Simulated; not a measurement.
# Kr²⁺ in [Ar] 3d10 4s2 4p4: an all-electron calculation

Wanted: eigenvalues, radial structure and energy terms of the krypton ion Kr2+.

Method: scalar-relativistic Kohn-Sham, PBE, spin-polarised, spherical densities, finite nucleus; open shells are filled with parallel spins first. Code: a radial shooting solver on a logarithmic mesh, Libxc functionals.

### Step 1. The system

| Item | Value |
| --- | --- |
| element | krypton (Z = 36) |
| charge | +2 |
| electrons | 34 |
| configuration | [Ar] 3d10 4s2 4p4 |
| nuclear rms radius | 4.1884 fm |

Outer shells as boxes (Hund's rule):

Kr²⁺
```
[Ar] core
3d [↑↓][↑↓][↑↓][↑↓][↑↓]
4s [↑↓]
4p [↑↓][↑ ][↑ ]
```

### Step 2. The run

Settings of this run:

```text
Z 36
configuration [Ar] 3d10 4s2 4p4 5s0 4d0
relativity scalar-relativistic
functional pbe,pbe
spin polarised
nucleus finite rms 4.1884 fm
c 137.035999084
```

Run with:

```sh
$ python run_ks.py task.json out
```

The same process makes all the runs of this session.

**Question.** What will this run give?

As calculated:

| quantity | value |
| --- | --- |
| total energy | -2788.82853 hartree |
| exchange-correlation share of it | 3.43 % |
| −T/E | 1.0229 |
| highest occupied level | 4p down, -29.800 eV |
| most extended occupied level | 4p down, <r> = 1.75 bohr |
| radius at density 0.001 e/bohr³ | 3.47 bohr |
| maxima of the radial density | 3 |
| ionisation energy, NIST | 35.84 (exp.) eV |

**Reading.** 4 principal shells are occupied and 3 maxima appear in the radial density; where shells overlap, one shows as a shoulder or not at all. −T/E is 1.023: with relativity the kinetic term as defined here no longer equals −E. Minus the highest eigenvalue, 29.800 eV, is 83 % of the tabulated ionisation energy (35.84 eV); the potential of a semilocal functional falls off too fast, so its top eigenvalue is too shallow. Open shells are spherical and high-spin; term and fine-structure splittings are not resolved.

**Sources of the measured values.**

From NIST: ionisation energy of Kr²⁺ 35.838 ± 0.02 eV.

Run time: the run behind this needed 0.24 s of wall time on one thread (processor not recorded).
